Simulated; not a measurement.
# The series with 5 electrons, Hf⁶⁷⁺ to Bh¹⁰²⁺

The task here is to estimate one member of a computed series from the others.

Program: a radial shooting solver on a logarithmic mesh, Libxc functionals. Level of theory: Dirac Kohn-Sham, PBE, spin-unpolarised, spherical densities, finite nucleus; open shells fill j = l - 1/2 first. These are calculated values, not measurements, unless marked.

### The system

- electrons: 5
- ions: Hf⁶⁷⁺, Ir⁷²⁺, Pb⁷⁷⁺, Fr⁸²⁺, U⁸⁷⁺, Bk⁹²⁺, No⁹⁷⁺, Bh¹⁰²⁺
- configuration: NIST ground configuration of each

Set-up of the first run:

Settings of this run:

```text
Z 72
configuration [He] 2s2 2p1 3s0 3p0 3d0
relativity Dirac
functional pbe,pbe
spin unpolarised
j_filling energy
nucleus finite rms 5.347 fm
c 137.035999084
```

Steps of the session up to this table: Hf⁶⁷⁺, [He] 2s2 2p1; Ir⁷²⁺, [He] 2s2 2p1; Pb⁷⁷⁺, [He] 2s2 2p1; Fr⁸²⁺, [He] 2s2 2p1; U⁸⁷⁺, [He] 2s2 2p1; Bk⁹²⁺, [He] 2s2 2p1; No⁹⁷⁺, [He] 2s2 2p1; Bh¹⁰²⁺, [He] 2s2 2p1.

One of the session's tables, all rows but one given; the rest of the session is left out.

| ion | E (hartree) | ε(3s1/2, empty) (eV) | ε(3p1/2, empty) (eV) | ε(3p3/2, empty) (eV) | ε(3d3/2, empty) (eV) |
| --- | --- | --- | --- | --- | --- |
| Hf⁶⁷⁺ | -7551.0284 | -7588.1 | -7510.1 | -7125.2 | -7056.5 |
| Ir⁷²⁺ | -8767.1011 | -8848.5 | -8762.3 | -8238.4 | -8164.3 |
| Pb⁷⁷⁺ | -10106.6234 | -10236.1 | -10141.2 | -9438.5 | -9358.9 |
| Fr⁸²⁺ | -11581.7221 | -11762.3 | -11658.5 | -10727.3 | -10642.3 |
| U⁸⁷⁺ | -13207.7487 | -13441.3 | -13328.8 | -12106.8 | -12016.3 |
| Bk⁹²⁺ | ? | ? | ? | ? | ? |
| No⁹⁷⁺ | -16995.9947 | -17333.7 | -17207.3 | -15146.2 | -15045.0 |
| Bh¹⁰²⁺ | -19212.6940 | -19596.6 | -19470.4 | -16810.7 | -16704.6 |

**Question.** Estimate the row for Bk⁹²⁺.

The run gave: E (hartree): -15004.9358; ε(3s1/2, empty) (eV): -15291.4; ε(3p1/2, empty) (eV): -15170.6; ε(3p3/2, empty) (eV): -13579.0; ε(3d3/2, empty) (eV): -13483.1. In the column «E (hartree)» it lies between No⁹⁷⁺ (-16995.9947) and U⁸⁷⁺ (-13207.7487).

What this shows: Between Hf⁶⁷⁺ and Bh¹⁰²⁺, 3d5/2 binds 2.32 times more strongly and its mean radius falls by a factor 1.53. The order of these tabulated levels, which need not hold every outer shell, does not change along the series.

Run times: 8 timed runs behind this took 0.04 s of wall time each, on one thread (processor not recorded).
